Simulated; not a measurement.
# Monolayer Te2Mo with one Te vacancy in a 2 × 2 cell: simulated STM

Aim: relax monolayer Te2Mo with one Te vacancy in a 2 × 2 cell, then simulate its STM images at several biases.

Computed with an electronic-structure code (DFT PBE+D3(BJ), scalar-relativistic, plane waves, PAW, unless a step's input says otherwise).

## (1) Starting point

The structure is hexagonal, space group P-6m2 (No. 187). Conventional cell: a = 3.560 Å, b = 3.560 Å, c = 21.579 Å, α = 90.00°, β = 90.00°, γ = 120.00°. Around Te (site symmetry 3m) lie 3 Mo at 2.72 Å. Mo (site symmetry -6m2) is surrounded by 6 Te at 2.72 to 2.73 Å.

Coordinates:

```xyz
3
Lattice="3.5604 0.0000 0.0000 -1.7802 3.0834 0.0000 0.0000 0.0000 21.5795" Properties=species:S:1:pos:R:3 pbc="T T T"
Te    1.7802    1.0278    9.0000
Mo    0.0000    2.0556   10.7888
Te    1.7802    1.0278   12.5795
```

Free-standing sheet.

## (2) Relaxing the sheet and its cell in the plane

Contents of input.yaml:

```yaml
crystal:
  lattice:
    - [3.56039174, 0.0, 0.0]
    - [-1.78019587, 3.08338969, 0.0]
    - [0.0, 0.0, 21.5794797849]
  atoms:
    - { symbol: Te, position: [0.66666667, 0.33333334, 0.4170628806] }
    - { symbol: Mo, position: [0.33333333, 0.66666666, 0.4999584] }
    - { symbol: Te, position: [0.66666667, 0.33333334, 0.5829371194] }
basis:
  ecutwfc: 420.0
  fft_grid_basis: typed
kpoints:
  mp_grid: { grid: [12, 12, 1] }
hamiltonian:
  xc: pbe
  dispersion: d3bj
  pseudopotentials: { kind: paw }
scf:
  occupations: { method: gaussian, width: 0.05 }
output:
  forces: true
  eigenvalues: true
  stress: true
efield:
  axis: 3
  dipole_correction: true
  ramp_width: 0.04
relax:
  adjacent_minimum: "off"
  f_tol: 0.02
  max_steps: 60
  cell: { fix: [c, alpha, beta], stress_tol: 0.05 }
```

The run is started by

```sh
$ dft run input.yaml --threads 4 --pin off --max-ram 8847MiB --backend cpu --events-out ev --progress --plain --runs-dir out
```

Standard output:

```text
Warning: RAYON_NUM_THREADS=4 ignored (pool sized by the plan → 4); use --threads N
Engine: dft, aarch64-unknown-linux-gnu
Pseudopotentials: kind: paw
Pseudopotential: Te, paw, valence charge 16, recommended cutoff 420 eV (normal), Te.paw
Pseudopotential: Mo, paw, valence charge 14, recommended cutoff 420 eV (normal), Mo.paw
Functional definition: PBE
  parameter kappa = 0.804
  parameter beta = 0.06672455060314922
  exchange = pbe_x(kappa = kappa, mu = beta*pi^2/3)
  correlation = pbe_c(beta = beta)
Crystal: 3 atoms, lattice volume = 236.901 Å³
Basis set: ecut = 420 eV, 4555 PW (Γ), exchange–correlation on 48×48×300 points (8 copies of the dense FFT grid, shifted against one another)
Bands: 28, of which v1, the nominal top of the filled ones, is band 23 counted from 1 (22 counted from 0)
Symmetry: 6 space group operations
Space group: P3m1 (ITA 156), of the structure as read, at distance tolerance 6.2e-5 Å
k-points: 19 of 144 (time reversal used)
Non-local potential: Te, projectors of the file, l = 0: 2, l = 1: 2, l = 2: 2, l = 3: 2
Non-local potential: Mo, projectors of the file, l = 0: 3, l = 1: 2, l = 2: 2, l = 3: 1
PAW form: soft (Blöchl's): semilocal exchange-correlation on the pseudo side does not see the compensation charge
PAW one-centre angular grid: Te, 590 points (default); XC on 64 Gauss nodes
PAW one-centre angular grid: Mo, 590 points (default); XC on 64 Gauss nodes
Initial density: superposition of atomic densities (neutral atoms: chi_scale 0, normalization atom), corrected by the library's trained network
Initial wavefunctions: pseudopotential atomic-orbital guess
Functional: x = pbe(κ = 0.804, μ = 0.2195149727645171), c = pbe(β = 0.06672455060314922)
SCF iter   1: F=—  HF=-18917.890585 eV  |F-HF|=—  |Δ(HF+E_count)|=         —  Δρ=2.70e-3  dr2=6.29e-3  ethr=1.77e-3  p=0.000 e·Å  D=2.22e-5 V/Å  ΔV_dip=-0.00 eV  dr2_dipole=3.75e-8  V_vac-E_F(+/−)=4.46/4.46 eV  ⟨swp⟩=9.9  Hψ=2772  notcnv=0
efield: sawtooth ramp at fractional position 0.9800 (placed from the atoms, in the widest stretch of the axis that holds none; the zero of the levels goes with the place), width 0.0400; the density the first Hamiltonian is built on has a dipole p = 0.000 e·Å; the dipole correction subtracts the counter field D = 2.22e-5 V/Å, which shifts the + side's vacuum level by -0.00 eV against the − side's; the planar-averaged density in the ramp window peaks in size at 1.3e-5 e/Å³
preconditioner: auto → Resta (q_TF=auto, 2.076 Å⁻¹)  ε∞=3.0  [insulator: Δε(μ)=1.059 eV  Ē_g=7.189 eV  σ=0.050 eV  W_gap=1.00  n_scr=32 (ndim 8)  ℏωp=10.2 eV  f_vac=0.655  D(μ)=0.00/eV (n_scr^D=0)  ε∞_Penn≈3.0  vacuum switching on, ρ_ref=3.7e-3 e/Å³]
SCF iter   2: F=—  HF=-18917.895719 eV  |F-HF|=—  |Δ(HF+E_count)|=   5.13e-3  Δρ=1.48e-3  dr2=2.36e-3  ethr=1.37e-5  p=0.000 e·Å  D=6.68e-5 V/Å  ΔV_dip=-0.00 eV  dr2_dipole=2.32e-8  V_vac-E_F(+/−)=4.42/4.42 eV  ⟨swp⟩=2.8  Hψ=1134  notcnv=0  defer=19
SCF iter   3: F=—  HF=-18917.898185 eV  |F-HF|=—  |Δ(HF+E_count)|=   2.47e-3  Δρ=9.01e-4  dr2=4.21e-3  ethr=5.14e-6  p=0.000 e·Å  D=1.14e-4 V/Å  ΔV_dip=-0.00 eV  dr2_dipole=2.66e-8  V_vac-E_F(+/−)=4.44/4.44 eV  ⟨swp⟩=2.1  Hψ=666  notcnv=0  defer=19
SCF iter   4: F=—  HF=-18917.898136 eV  |F-HF|=—  |Δ(HF+E_count)|=   4.84e-5  Δρ=1.20e-4  dr2=3.86e-5  ethr=5.14e-6  p=0.000 e·Å  D=1.05e-4 V/Å  ΔV_dip=-0.00 eV  dr2_dipole=1.94e-11  V_vac-E_F(+/−)=4.39/4.39 eV  ⟨swp⟩=2.0  Hψ=630  notcnv=0  defer=19
SCF iter   5: F=—  HF=-18917.898212 eV  |F-HF|=—  |Δ(HF+E_count)|=   7.58e-5  Δρ=4.02e-5  dr2=3.56e-6  ethr=8.40e-8  p=0.000 e·Å  D=1.04e-4 V/Å  ΔV_dip=-0.00 eV  dr2_dipole=1.63e-9  V_vac-E_F(+/−)=4.39/4.39 eV  ⟨swp⟩=2.5  Hψ=846  notcnv=0  defer=19
SCF iter   6: F=—  HF=-18917.898217 eV  |F-HF|=—  |Δ(HF+E_count)|=   5.23e-6  Δρ=8.47e-6  dr2=4.11e-7  ethr=7.74e-9  p=0.000 e·Å  D=1.29e-4 V/Å  ΔV_dip=-0.00 eV  dr2_dipole=4.69e-8  V_vac-E_F(+/−)=4.38/4.39 eV  ⟨swp⟩=2.5  Hψ=797  notcnv=0  defer=19
SCF iter   7: F=—  HF=-18917.898217 eV  |F-HF|=—  |Δ(HF+E_count)|=   3.12e-7  Δρ=7.20e-6  dr2=1.60e-6  ethr=2.17e-10  p=0.000 e·Å  D=4.64e-5 V/Å  ΔV_dip=-0.00 eV  dr2_dipole=4.77e-7  V_vac-E_F(+/−)=4.38/4.39 eV  ⟨swp⟩=13.0  Hψ=2536  notcnv=0  recentre
SCF iter   8: F=-18917.898217 eV  HF=-18917.898217 eV  |F-HF|=2.81e-8  |Δ(HF+E_count)|=   1.90e-7  Δρ=2.42e-6  dr2=2.18e-8  ethr=2.17e-10  p=0.000 e·Å  D=1.15e-4 V/Å  ΔV_dip=-0.00 eV  dr2_dipole=3.16e-9  V_vac-E_F(+/−)=4.38/4.39 eV  ⟨swp⟩=4.9  Hψ=2135  notcnv=0
SCF 1 converged in 8 iterations: F = -18917.898217 eV  dr2 = 2.18e-8
relax step   1: F+E_penalty+E_count = -18917.89821729 eV  Δ(F+E_penalty+E_count) = +0.000e0 eV  max|allowed force component| = 9.521e-2 eV/Å  Δτ_max = 0.0000 Å  P = -0.385 GPa  Ω = 236.901 Å³  fix = [c, alpha, beta]  reactions: c +0.202 GPa  (8 SCF iters, dr2 threshold 1.00e-7 eV, accepted)
[... 18 lines left out ...]
relax step   2: F+E_penalty+E_count = -18917.89774399 eV  Δ(F+E_penalty+E_count) = +4.733e-4 eV  max|allowed force component| = 4.131e-1 eV/Å  Δτ_max = 0.0719 Å  P = -0.249 GPa  Ω = 224.800 Å³  energy of the carried Pulay correction = +7.585e-4 eV  fix = [c, alpha, beta]  (9 SCF iters, dr2 threshold 3.00e-7 eV, rejected (line search))
[... 17 lines left out ...]
relax step   3: F+E_penalty+E_count = -18917.91616826 eV  Δ(F+E_penalty+E_count) = -1.795e-2 eV  max|allowed force component| = 5.502e-2 eV/Å  Δτ_max = 0.0196 Å  P = -0.022 GPa  Ω = 230.847 Å³  energy of the carried Pulay correction = +3.746e-4 eV  fix = [c, alpha, beta]  reactions: c +0.131 GPa  (11 SCF iters, accepted)
[... 13 lines left out ...]
relax step   4: F+E_penalty+E_count = -18917.91707539 eV  Δ(F+E_penalty+E_count) = -9.071e-4 eV  max|allowed force component| = 2.388e-2 eV/Å  Δτ_max = 0.0097 Å  P = -0.033 GPa  Ω = 229.440 Å³  energy of the carried Pulay correction = +4.630e-4 eV  fix = [c, alpha, beta]  reactions: c -0.062 GPa  (7 SCF iters, dr2 threshold 1.89e-7 eV, accepted)
[... 10 lines left out ...]
relax step   5: F+E_penalty+E_count = -18917.91711063 eV  Δ(F+E_penalty+E_count) = -3.524e-5 eV  max|allowed force component| = 4.427e-4 eV/Å  Δτ_max = 0.0017 Å  P = -0.001 GPa  Ω = 229.457 Å³  energy of the carried Pulay correction = +4.620e-4 eV  fix = [c, alpha, beta]  reactions: c -0.005 GPa  (5 SCF iters, dr2 threshold 3.56e-8 eV, accepted)
[... 12 lines left out ...]
relax step   6: F+E_penalty+E_count = -18917.91664209 eV  Δ(F+E_penalty+E_count) = +4.685e-4 eV  max|allowed force component| = 4.999e-4 eV/Å  Δτ_max = 0.0000 Å  P = -0.000 GPa  Ω = 229.457 Å³  fix = [c, alpha, beta]  reactions: c -0.004 GPa  stress off target by 1.72e-3 GPa on what of the cell is left free  SCF on the basis re-selected at this cell (its energy is not comparable with the rows above)  (7 SCF iters)
basis re-selected at this cell: Δ(F+E_penalty+E_count) = +4.685e-4 eV, ΔP = +0.000 GPa vs the last step (what re-selecting the basis moved, of the pressure what is left beyond the Pulay correction that the steps carried, after the strain that the cell walked since its last selection, with what the two solves' SCF thresholds leave and, on support functions, any second-order correction that the steps lacked; it is no measure of the basis error at this ecutwfc). This SCF's stress stands 1.72e-3 GPa from its target on what of the cell is left free (relax.cell.stress_tol is 5.00e-2 GPa) and its largest allowed force component is 5.00e-4 eV/Å (relax.f_tol is 2.00e-2 eV/Å): within both
SCF converged after 7 iterations
Free energy (F): -18917.916642 eV
Harris-Foulkes:  -18917.916642 eV  (|F-HF|=1.09e-11)
Internal energy: -18917.916642 eV  (E = F + TS)
E sigma→0 (E₀):  -18917.916642 eV
Fermi energy:    1.372036 eV
Dipole field:    D = 0.000001 V/Å  (p = 0.000002 e·Å, saw-weighted, corrected)
Work function:   Φ+ = 4.2310 eV   Φ− = 4.2311 eV
Levels:          The Fermi level and band energies are counted from a zero that moves with the ramp; work functions are not
--- Per-component energies (eV) ---
  E_band       = -1102.115281
  E_kinetic    = 804.284701
  E_local      = -38894.878157  (includes V_loc(G=0)·N_el)
  E_nonlocal   = -476.339376
  E_hartree    = 19404.082000
  E_xc         = -432.640394
  E_vxc        = -438.088690  (∫ρ·V_xc dr)
  E_paw        = -12526.997296  (= ΣΔE_a)
  E_vpaw       = -905.258200  (= ΣTr[D̂ρ^β])
  E_aug_tail   = -0.000301  (compensation charges beyond the density's cutoff)
  E_efield     = 0.000000  (sawtooth field / dipole correction)
  E_vefield    = 0.000000  (∫n·V_field dr)
  E_ewald      = 13205.775544
  E_disp       = -1.203363  (pairwise vdW)
  E_smearing   = -0.000000  (= −TS)
  E_closure    = -0.000000  (closes the sum)
  Σ components = -18917.916642   (vs F -18917.916642, Δ=0.00e0)
--- Forces (eV/Å), atoms counted from 1 ---
  atom   1  Te     0.00000000     0.00000000    -0.00050004
  atom   2  Mo     0.00000000    -0.00000000     0.00007867
  atom   3  Te     0.00000000     0.00000000     0.00042105
  max |Σ_I F_I| component: 3.19e-7 eV/Å
--- Stress (GPa, compression-positive) ---
        0.001721       0.000000      -0.000000
        0.000000       0.001721       0.000000
       -0.000000       0.000000      -0.004098
  P = ⅓ Tr σ = -0.0002 GPa (-0.002 kbar)
--- Band table (eV; the first three rows and the last of 19) ---
  k-point 0: bands = ["-59.8790", "-35.7662", "-35.7662", "-35.7558", "-35.7558", "-35.6936", "-35.6936", "-35.6828", "-35.6828", "-35.6698", "-35.6615", "-34.0517", "-33.8858", "-33.8858", "-11.9293", "-11.0068", "-4.2746", "-1.0930", "-0.8192", "-0.8192", "-0.0423", "-0.0423", "0.1966", "3.9743", "3.9743", "4.2478", "4.2478", "4.9071"]
[... 3 lines left out ...]
--- Relaxed structure (5 steps of the walk, 4 accepted, 1 SCFs on fresh bases) ---
  F+E_penalty+E_count = -18917.91664209 eV   max|allowed force component| = 4.999e-4 eV/Å   (the final SCF, on the basis selected at the relaxed cell)
  cell:  # Å, volume = 229.4566 Å³
    - [3.5040030968189586, -4.173597816907622e-18, -1.7732255994501657e-80]
    - [-1.7520015484094793, 3.0345556967845617, 2.3783673108298326e-82]
    - [-1.0747493196875626e-79, -6.038615145909323e-80, 21.5794797849]
  atoms:
    - { symbol: Te, position: [0.6666666666666666, 0.3333333333333334, 0.4157901784945037] }
    - { symbol: Mo, position: [0.3333333333333333, 0.6666666666666666, 0.49998602016999605] }
    - { symbol: Te, position: [0.6666666666666666, 0.3333333333333334, 0.5841822013355001] }
```

Run time: 36 s. Hardware: 4 threads of Arm Neoverse N1, shared host; peak memory 0.57 GiB.

Step by step:

| step | energy from step 1 (eV/cell) | largest force component (eV/Å) |
| --- | --- | --- |
| 1 | 0.0000 | 0.0952 |
| 2 | 0.0005 | 0.4131 |
| 3 | -0.0180 | 0.0550 |
| 4 | -0.0189 | 0.0239 |
| 5 | -0.0189 | 0.0004 |
| 6 | -0.0184 | 0.0005 |

Step 1 is the start. Step 6 repeats the geometry before it on a plane-wave basis chosen anew for that cell, so its energy need not be comparable with the rows above. Step 2 was tried and not accepted.

|  | before | after | change |
| --- | --- | --- | --- |
| a (Å) | 3.560 | 3.504 | -1.6 % |
| b (Å) | 3.560 | 3.504 | -1.6 % |
| γ (°) | 120.00 | 120.00 | -0.0 % |
| thickness between outer atoms (Å) | 3.579 | 3.634 | +1.5 % |

The cell repeats along c, and a dipole correction in the vacuum removes the field between the copies.

Read from this run: gap on the mesh 1.19 eV.

## (3) The cell for the images

Te vacancy before relaxation. Layers, bottom to top:

```tsv
plane	atoms per cell	height over the lowest (Å)
1	Te4	0.00
2	Mo4	1.82
3	Te3	3.63
```

(Part 1 of 3 ends here.)
